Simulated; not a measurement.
# GaH₃ (singlet): one geometry, many settings

What do other methods and options give for GaH₃ (singlet) at this geometry, and how long do they take?

Computed with an electronic-structure code, Gaussian basis. Level: the settings change from run to run.

23 further runs of the same task are left out: 8 for a known fault of the program, 6 that didn't finish, 9 set aside as unsound or not needed. Runs told in other sessions of the task aren't counted.

### 1 What is computed

The geometry is a PBE0/def2-TZVP stationary point (not a proven minimum) of the parent state, kept for this charge and spin. No spin-orbit coupling is included. The filled d shell of Ga may be among the frozen orbitals whatever the setting's name suggests.

4 atoms, charge 0, spin multiplicity 1.

Atoms are counted from 1 here; the program's logs count them from 0.

Bond lengths: Ga1–H2 1.585 Å, Ga1–H3 1.955 Å, Ga1–H4 1.955 Å, H3–H4 0.811 Å. Angles: H2–Ga1–H3 100.5°, H2–Ga1–H4 100.5°, H3–Ga1–H4 23.9°, Ga1–H3–H4 78.0°, Ga1–H4–H3 78.0°.

### 2 HF/6-31G

in.yaml

```yaml
crystal:
  periodic: [false, false, false]
  atoms:
    - {symbol: Ga, position_ang: [0.000000, 0.027726, -0.045695]}
    - {symbol: H, position_ang: [0.000000, -1.477599, -0.541473]}
    - {symbol: H, position_ang: [0.405418, -0.220158, 1.851181]}
    - {symbol: H, position_ang: [-0.405418, -0.220158, 1.851181]}
basis:
  gaussian: {orbitals: 6-31G}
magnetization: {spin_polarized: true, initial_magnetization: 0}
hamiltonian: {xc: hf}
scf: {lower_state_search: full}
output: {orbitals: {seedname: orbitals}}
```

Run with:

```bash
$ dft run in.yaml --threads 1 --pin off --events-out ev --progress --plain --max-ram 2393MiB
```

The program printed:

```text
Functional definition: HF
  name "HF"
  cite "Fock, Z. Phys. 61, 126 (1930) doi:10.1007/BF01340294"
  parent pbe
  exchange = exact_x
  correlation = 0
348 factors; integrals over basis functions are off by at most 1.1e-3 eV
mean field evaluation 1: about -52368.9818 eV, gradient 6.5e0 eV
mean field evaluation 2: about -52369.0001 eV, gradient 6.5e0 eV
mean field evaluation 4: about -52369.4462 eV, gradient 4.9e-1 eV
mean field evaluation 8: about -52369.4480 eV, gradient 8.1e-4 eV
mean field evaluation 16: about -52369.5316 eV, gradient 1.4e-1 eV
mean field evaluation 32: about -52368.8723 eV, gradient 3.1e0 eV
mean field evaluation 64: about -52369.4476 eV, gradient 1.8e-1 eV
mean field evaluation 96: about -52369.4480 eV, gradient 2.7e-4 eV
mean field -52369.53222324 eV, -1924.5448118604 hartree, gradient 3.2e-5 eV, S^2 0.403666; 4 other end points of the search recorded, 0 dependent functions left out
reference -52369.53222324 eV, -1924.5448118604 hartree; 17, 17 occupied and 18, 18 virtual orbitals, 348 factors
Total energy: -52369.53222324 eV, -1924.5448118604 hartree
```

It took 0.54 s on 1 thread of Intel Xeon Platinum 8488C, shared host.

From the report: ⟨S²⟩ of the determinant 0.404 (pure singlet: 0.00).

### 3 CCSD(T) on RHF/def2-SVPD

in.yaml

```yaml
crystal:
  periodic: [false, false, false]
  atoms:
    - {symbol: Ga, position_ang: [0.000000, 0.027726, -0.045695]}
    - {symbol: H, position_ang: [0.000000, -1.477599, -0.541473]}
    - {symbol: H, position_ang: [0.405418, -0.220158, 1.851181]}
    - {symbol: H, position_ang: [-0.405418, -0.220158, 1.851181]}
basis:
  gaussian: {orbitals: def2-SVPD}
magnetization: {spin_polarized: false}
correlation: {method: ccsd_t, electrons: valence, diis_vectors: 1}
scf: {lower_state_search: off}
output: {forces: true}
```

Same command.

The program printed:

```text
Functional definition: HF
  name "HF"
  cite "Fock, Z. Phys. 61, 126 (1930) doi:10.1007/BF01340294"
  parent pbe
  exchange = exact_x
  correlation = 0
these checks for a lower state are left out or cut short: starts, cluster_reference, orbital_swaps, neighbouring_geometries, increment
604 factors; integrals over basis functions are off by at most 1.5e-3 eV
mean field evaluation 1: about -52371.5432 eV, gradient 9.5e0 eV
mean field evaluation 2: about -52371.5527 eV, gradient 9.5e0 eV
mean field evaluation 4: about -52372.0678 eV, gradient 9.6e-1 eV
mean field evaluation 8: about -52372.0728 eV, gradient 2.2e-4 eV
mean field -52372.07282064 eV, -1924.6381770925 hartree, gradient 2.9e-6 eV, S^2 0.000000; 0 other end points of the search recorded, 0 dependent functions left out; unrestricted orbitals would lower it
9 core orbitals not correlated: weight in the atoms' cores, before any rotation towards them, 1.000 or more for the frozen orbitals, at most 0.000 for the correlated occupied ones
reference -52372.07282064 eV, -1924.6381770925 hartree; 8, 8 occupied and 45, 45 virtual orbitals, 604 factors
second order -6.39476576 eV of doubles, -0.00000000 eV of singles
cycle   1  -6.34673572 eV  change    4.8e-2 eV  update   8.7e-2
cycle   2  -6.70742276 eV  change   -3.6e-1 eV  update   3.3e-2
cycle   3  -6.70119985 eV  change    6.2e-3 eV  update   1.7e-2
cycle   4  -6.76007171 eV  change   -5.9e-2 eV  update   8.8e-3
cycle   5  -6.75142823 eV  change    8.6e-3 eV  update   4.8e-3
cycle   6  -6.76474157 eV  change   -1.3e-2 eV  update   2.6e-3
cycle   7  -6.76132841 eV  change    3.4e-3 eV  update   1.5e-3
cycle   8  -6.76489066 eV  change   -3.6e-3 eV  update   9.2e-4
cycle   9  -6.76373746 eV  change    1.2e-3 eV  update   5.4e-4
cycle  10  -6.76493366 eV  change   -1.2e-3 eV  update   3.1e-4
cycle  11  -6.76452037 eV  change    4.1e-4 eV  update   1.8e-4
cycle  12  -6.76486330 eV  change   -3.4e-4 eV  update   1.1e-4
cycle  13  -6.76474029 eV  change    1.2e-4 eV  update   6.9e-5
cycle  14  -6.76486810 eV  change   -1.3e-4 eV  update   4.1e-5
cycle  15  -6.76482020 eV  change    4.8e-5 eV  update   2.4e-5
cycle  16  -6.76485894 eV  change   -3.9e-5 eV  update   1.5e-5
cycle  17  -6.76484580 eV  change    1.3e-5 eV  update   9.0e-6
cycle  18  -6.76485991 eV  change   -1.4e-5 eV  update   5.5e-6
cycle  19  -6.76485472 eV  change    5.2e-6 eV  update   3.3e-6
cycle  20  -6.76485938 eV  change   -4.7e-6 eV  update   2.0e-6
perturbative correction -0.20393683 eV, -0.0074945402 hartree
the calculation of the forces begins
Total energy: -52379.04161684 eV, -1924.8942756294 hartree
Atom 0 at     0.000000     0.027726    -0.045695 Å, force    -0.000000     1.775821    -2.310374 eV/Å
Atom 1 at     0.000000    -1.477599    -0.541473 Å, force     0.000000    -0.980391     0.357927 eV/Å
Atom 2 at     0.405418    -0.220158     1.851181 Å, force    -1.550845    -0.397715     0.976224 eV/Å
Atom 3 at    -0.405418    -0.220158     1.851181 Å, force     1.550845    -0.397715     0.976224 eV/Å
Dipole moment:    -0.000000    -0.113226     0.414435 e Å
Checks for a lower state left out: starts, cluster_reference, orbital_swaps, neighbouring_geometries, increment
```

It took 3 s on 1 thread of Intel Xeon Platinum 8488C, shared host.

From the report: correlation -6.9688 eV; T1 0.012; largest double amplitude 0.10.

### 4 MP2 on RHF/STO-3G

in.yaml, as its differences from that of step 3:

```diff
@@ -8,6 +8,6 @@
 basis:
-  gaussian: {orbitals: def2-SVPD}
+  gaussian: {orbitals: STO-3G}
 magnetization: {spin_polarized: false}
-correlation: {method: ccsd_t, electrons: valence, diis_vectors: 1}
-scf: {lower_state_search: off}
-output: {forces: true}
+correlation: {method: mp2, electrons: all}
+accuracy: high
+scf: {lower_state_search: light}
```

Launched as before.

The program printed:

```text
Functional definition: HF
  name "HF"
  cite "Fock, Z. Phys. 61, 126 (1930) doi:10.1007/BF01340294"
  parent pbe
  exchange = exact_x
  correlation = 0
256 factors; integrals over basis functions are off by at most 6.0e-9 eV
mean field evaluation 1: about -51766.4292 eV, gradient 8.5e0 eV
mean field evaluation 2: about -51766.4421 eV, gradient 8.5e0 eV
mean field evaluation 4: about -51767.2630 eV, gradient 2.1e0 eV
mean field evaluation 8: about -51767.4768 eV, gradient 2.0e0 eV
mean field evaluation 16: about -51767.7412 eV, gradient 2.9e-3 eV
mean field evaluation 32: about -51767.7946 eV, gradient 6.5e-8 eV
mean field evaluation 64: about -51767.7407 eV, gradient 5.6e-2 eV
mean field evaluation 96: about -51767.7885 eV, gradient 1.9e-1 eV
mean field evaluation 128: about -51763.2454 eV, gradient 2.8e1 eV
mean field -51767.79462640 eV, -1902.4313630487 hartree, gradient 6.5e-8 eV, S^2 0.000000; 10 other end points of the search recorded, 0 dependent functions left out; unrestricted orbitals would lower it
mean field evaluation 160: about -51772.2241 eV, gradient 1.8e-1 eV
unrestricted determinant -51772.25145962 eV, -1902.5951486486 hartree, S^2 1.0074
reference -51767.79462640 eV, -1902.4313630487 hartree; 17, 17 occupied and 4, 4 virtual orbitals, 256 factors
second order -2.05466859 eV of doubles, -0.00000000 eV of singles
WARN: the method's energy lies above the unrestricted determinant's, so it is not that of the lowest state
Total energy: -51769.84929499 eV, -1902.5068707266 hartree
```

Wall time 0.54 s (1 thread of Intel Xeon Platinum 8488C, shared host).

The report marks this result as in doubt.

### 5 MRCISD+Q(relaxed)(6,4)/def2-mTZVP

in.yaml, as its differences from that of step 4:

```diff
@@ -8,6 +8,3 @@
 basis:
-  gaussian: {orbitals: STO-3G}
-magnetization: {spin_polarized: false}
-correlation: {method: mp2, electrons: all}
-accuracy: high
-scf: {lower_state_search: light}
+  gaussian: {orbitals: def2-mTZVP}
+correlation: {method: fic_mrcisd_q_relaxed, electrons: outside_noble_gas, active_space: {window: {electrons: 6, orbitals: 4}}}
```

The command is unchanged.

The program printed:

```text
Functional definition: HF
  name "HF"
  cite "Fock, Z. Phys. 61, 126 (1930) doi:10.1007/BF01340294"
  parent pbe
  exchange = exact_x
  correlation = 0
440 factors; integrals over basis functions are off by at most 1.2e-3 eV
mean field evaluation 1: about -52378.0671 eV, gradient 9.8e0 eV
mean field evaluation 2: about -52378.0663 eV, gradient 9.8e0 eV
mean field evaluation 4: about -52378.6116 eV, gradient 1.3e0 eV
mean field evaluation 8: about -52378.6159 eV, gradient 1.7e-4 eV
mean field -52378.61594681 eV, -1924.8786325442 hartree, gradient 1.8e-6 eV, S^2 0.000000; 0 other end points of the search recorded, 0 dependent functions left out; unrestricted orbitals would lower it
reference -52378.61594681 eV, -1924.8786325442 hartree; 17, 17 occupied and 28, 28 virtual orbitals, 440 factors
state -52379.21110795 eV, -1924.9005043129 hartree
contracted CI cycle   1: correlation 0.00000000 eV, 0.0000000000 hartree, residual 8.90e0 eV
contracted CI cycle   2: correlation -1.76063853 eV, -0.0647022727 hartree, residual 2.48e0 eV
contracted CI cycle   3: correlation -1.87437882 eV, -0.0688821512 hartree, residual 9.35e-1 eV
contracted CI cycle   4: correlation -1.89307448 eV, -0.0695692038 hartree, residual 5.06e-1 eV
contracted CI cycle   5: correlation -1.89932560 eV, -0.0697989285 hartree, residual 2.59e-1 eV
contracted CI cycle   6: correlation -1.90111369 eV, -0.0698646393 hartree, residual 1.33e-1 eV
contracted CI cycle   7: correlation -1.90157850 eV, -0.0698817208 hartree, residual 7.24e-2 eV
contracted CI cycle   8: correlation -1.90168124 eV, -0.0698854967 hartree, residual 4.07e-2 eV
contracted CI cycle   9: correlation -1.90170892 eV, -0.0698865139 hartree, residual 1.53e-2 eV
contracted CI cycle  10: correlation -1.90171331 eV, -0.0698866753 hartree, residual 6.28e-3 eV
contracted CI cycle  11: correlation -1.90171394 eV, -0.0698866982 hartree, residual 3.08e-3 eV
contracted CI cycle  12: correlation -1.90171411 eV, -0.0698867043 hartree, residual 1.15e-3 eV
state -52379.21110795 eV, -1924.9005043129 hartree; corrected -52381.25241801 eV, -1924.9755210737 hartree
state -52379.09629146 eV, -1924.8962848844 hartree
contracted CI cycle   1: correlation 0.00000000 eV, 0.0000000000 hartree, residual 9.95e0 eV
contracted CI cycle   2: correlation -1.88641671 eV, -0.0693245354 hartree, residual 2.64e0 eV
contracted CI cycle   3: correlation -1.99936301 eV, -0.0734752354 hartree, residual 8.30e-1 eV
contracted CI cycle   4: correlation -2.01530252 eV, -0.0740610018 hartree, residual 3.66e-1 eV
contracted CI cycle   5: correlation -2.01865428 eV, -0.0741841766 hartree, residual 1.39e-1 eV
contracted CI cycle   6: correlation -2.01905535 eV, -0.0741989154 hartree, residual 5.71e-2 eV
contracted CI cycle   7: correlation -2.01914136 eV, -0.0742020765 hartree, residual 2.72e-2 eV
contracted CI cycle   8: correlation -2.01915899 eV, -0.0742027243 hartree, residual 1.06e-2 eV
contracted CI cycle   9: correlation -2.01916153 eV, -0.0742028176 hartree, residual 4.17e-3 eV
contracted CI cycle  10: correlation -2.01916191 eV, -0.0742028315 hartree, residual 1.80e-3 eV
contracted CI cycle  11: correlation -2.01916198 eV, -0.0742028341 hartree, residual 6.16e-4 eV
state -52379.09629146 eV, -1924.8962848844 hartree; corrected -52381.23475733 eV, -1924.9748720558 hartree
state -52379.21110795 eV, -1924.9005043129 hartree; corrected -52381.25241801 eV, -1924.9755210737 hartree
Total energy: -52381.25241801 eV, -1924.9755210737 hartree
```

It took 1.1 s on 1 thread of Intel Xeon Platinum 8488C, shared host.

From the report: 10 determinants; active occupations 2.00, 2.00, 1.97, 0.03.

### 6 BCCD on UHF/6-31G*

in.yaml, as its differences from that of step 5:

```diff
@@ -8,3 +8,4 @@
 basis:
-  gaussian: {orbitals: def2-mTZVP}
-correlation: {method: fic_mrcisd_q_relaxed, electrons: outside_noble_gas, active_space: {window: {electrons: 6, orbitals: 4}}}
+  gaussian: {orbitals: "6-31G*"}
+magnetization: {spin_polarized: true, initial_magnetization: 0}
+correlation: {method: bccd, electrons: outside_noble_gas}
```

Same command.

The program printed:

```text
Functional definition: HF
  name "HF"
  cite "Fock, Z. Phys. 61, 126 (1930) doi:10.1007/BF01340294"
  parent pbe
  exchange = exact_x
  correlation = 0
407 factors; integrals over basis functions are off by at most 1.0e-3 eV
mean field evaluation 1: about -52370.4347 eV, gradient 6.6e0 eV
mean field evaluation 2: about -52370.4409 eV, gradient 6.6e0 eV
mean field evaluation 4: about -52370.9091 eV, gradient 3.9e-1 eV
mean field evaluation 8: about -52370.9115 eV, gradient 6.2e-4 eV
mean field evaluation 16: about -52371.0162 eV, gradient 2.0e-3 eV
mean field evaluation 32: about -52370.9115 eV, gradient 1.1e-5 eV
mean field evaluation 64: about -52371.0096 eV, gradient 4.3e-1 eV
mean field evaluation 96: about -52368.9313 eV, gradient 7.7e0 eV
mean field evaluation 128: about -52369.7276 eV, gradient 3.2e0 eV
mean field -52371.01623160 eV, -1924.5993481613 hartree, gradient 2.2e-6 eV, S^2 0.435722; 6 other end points of the search recorded, 0 dependent functions left out
determinant -52371.01623160 eV, -1924.5993481613 hartree, with singles and doubles -52373.33923674 eV, -1924.6847170260 hartree
determinant -52369.87852149 eV, -1924.5575380862 hartree, with singles and doubles -52372.14085062 eV, -1924.6406771481 hartree
14 core orbitals not correlated: weight in the atoms' cores, before any rotation towards them, 0.998 or more for the frozen orbitals, at most 0.001 for the correlated occupied ones
reference -52371.01623160 eV, -1924.5993481613 hartree; 3, 3 occupied and 24, 24 virtual orbitals, 407 factors
second order -1.54820798 eV of doubles, -0.00000000 eV of singles
cycle   1  -2.39848981 eV  change   -1.2e-1 eV  update   3.9e-2
cycle   2  -2.36173055 eV  change    3.7e-2 eV  update   1.8e-2
cycle   3  -2.35321988 eV  change    8.5e-3 eV  update   1.1e-2
cycle   4  -2.35382354 eV  change   -6.0e-4 eV  update   7.5e-3
cycle   5  -2.35481185 eV  change   -9.9e-4 eV  update   5.4e-3
cycle   6  -2.35693286 eV  change   -2.1e-3 eV  update   3.5e-3
cycle   7  -2.35676299 eV  change    1.7e-4 eV  update   1.6e-3
cycle   8  -2.35626903 eV  change    4.9e-4 eV  update   5.5e-4
cycle   9  -2.35650664 eV  change   -2.4e-4 eV  update   1.9e-4
cycle  10  -2.35655536 eV  change   -4.9e-5 eV  update   7.5e-5
cycle  11  -2.35652144 eV  change    3.4e-5 eV  update   4.1e-5
cycle  12  -2.35650366 eV  change    1.8e-5 eV  update   2.5e-5
cycle  13  -2.35652251 eV  change   -1.9e-5 eV  update   1.5e-5
cycle  14  -2.35652281 eV  change   -3.0e-7 eV  update   6.9e-6
Total energy: -52373.37275441 eV, -1924.6859487773 hartree
```

Run time: 1.4 s. Hardware: 1 thread of Intel Xeon Platinum 8488C, shared host.

From the report: ⟨S²⟩ of the determinant 0.436 (pure singlet: 0.00); correlation -2.3565 eV; largest double amplitude 0.10.

### 7 MRCISD+Q(4,7)/6-31G*

in.yaml, as its differences from that of step 6:

```diff
@@ -9,3 +9,3 @@
   gaussian: {orbitals: "6-31G*"}
-magnetization: {spin_polarized: true, initial_magnetization: 0}
-correlation: {method: bccd, electrons: outside_noble_gas}
+hamiltonian: {pseudopotentials: {relativity: none}}
+correlation: {method: fic_mrcisd_q, electrons: outside_noble_gas, active_space: {window: {electrons: 4, orbitals: 7}}}
```

The command is unchanged.

The program printed:

```text
Functional definition: HF
  name "HF"
  cite "Fock, Z. Phys. 61, 126 (1930) doi:10.1007/BF01340294"
  parent pbe
  exchange = exact_x
  correlation = 0
407 factors; integrals over basis functions are off by at most 1.0e-3 eV
mean field evaluation 1: about -52370.3946 eV, gradient 9.2e0 eV
mean field evaluation 2: about -52370.4332 eV, gradient 9.4e0 eV
mean field evaluation 4: about -52370.9072 eV, gradient 5.5e-1 eV
mean field evaluation 8: about -52370.9114 eV, gradient 7.3e-2 eV
mean field -52370.91150893 eV, -1924.5954996744 hartree, gradient 1.8e-6 eV, S^2 0.000000; 0 other end points of the search recorded, 0 dependent functions left out; unrestricted orbitals would lower it
reference -52370.91150893 eV, -1924.5954996744 hartree; 17, 17 occupied and 24, 24 virtual orbitals, 407 factors
state -52372.45593785 eV, -1924.6522563902 hartree
contracted CI cycle   1: correlation 0.00000000 eV, 0.0000000000 hartree, residual 6.37e0 eV
contracted CI cycle   2: correlation -0.88007477 eV, -0.0323421514 hartree, residual 1.45e0 eV
contracted CI cycle   3: correlation -0.93535590 eV, -0.0343736955 hartree, residual 5.31e-1 eV
contracted CI cycle   4: correlation -0.94272942 eV, -0.0346446671 hartree, residual 1.57e-1 eV
contracted CI cycle   5: correlation -0.94332255 eV, -0.0346664642 hartree, residual 5.95e-2 eV
contracted CI cycle   6: correlation -0.94340069 eV, -0.0346693360 hartree, residual 2.47e-2 eV
contracted CI cycle   7: correlation -0.94341476 eV, -0.0346698529 hartree, residual 9.82e-3 eV
contracted CI cycle   8: correlation -0.94341707 eV, -0.0346699379 hartree, residual 4.52e-3 eV
contracted CI cycle   9: correlation -0.94341749 eV, -0.0346699534 hartree, residual 1.84e-3 eV
contracted CI cycle  10: correlation -0.94341756 eV, -0.0346699560 hartree, residual 7.06e-4 eV
state -52372.45593785 eV, -1924.6522563902 hartree; corrected -52373.42628733 eV, -1924.6879160761 hartree
state -52372.21965454 eV, -1924.6435731389 hartree
contracted CI cycle   1: correlation 0.00000000 eV, 0.0000000000 hartree, residual 7.58e0 eV
contracted CI cycle   2: correlation -1.12439678 eV, -0.0413208195 hartree, residual 1.49e0 eV
contracted CI cycle   3: correlation -1.17177734 eV, -0.0430620228 hartree, residual 4.06e-1 eV
contracted CI cycle   4: correlation -1.17509983 eV, -0.0431841223 hartree, residual 1.17e-1 eV
contracted CI cycle   5: correlation -1.17540610 eV, -0.0431953773 hartree, residual 4.59e-2 eV
contracted CI cycle   6: correlation -1.17545014 eV, -0.0431969960 hartree, residual 1.77e-2 eV
contracted CI cycle   7: correlation -1.17545634 eV, -0.0431972237 hartree, residual 7.12e-3 eV
contracted CI cycle   8: correlation -1.17545725 eV, -0.0431972571 hartree, residual 2.41e-3 eV
contracted CI cycle   9: correlation -1.17545736 eV, -0.0431972613 hartree, residual 7.83e-4 eV
state -52372.21965454 eV, -1924.6435731389 hartree; corrected -52373.42938684 eV, -1924.6880299810 hartree
state -52372.21965454 eV, -1924.6435731389 hartree; corrected -52373.42938684 eV, -1924.6880299810 hartree
the orbitals are reached from a further start. From the first start the search ends at -52372.45576360 eV, -1924.6522499869 hartree
WARN: the results are in doubt because another end's mean lies 0.236 eV lower, and its corrected mean 0.003 eV higher
Total energy: -52373.42938684 eV, -1924.6880299810 hartree
In doubt: another end's mean lies 0.236 eV lower, and its corrected mean 0.003 eV higher
```

Wall time 3.3 s (1 thread of Intel Xeon Platinum 8488C, shared host).

From the report: 221 determinants; active occupations 1.97, 1.90, 0.06, 0.03, 0.02, 0.01, 0.00. The program marks this result as in doubt; its last lines say why.

(Continued in part 2 of 2.)
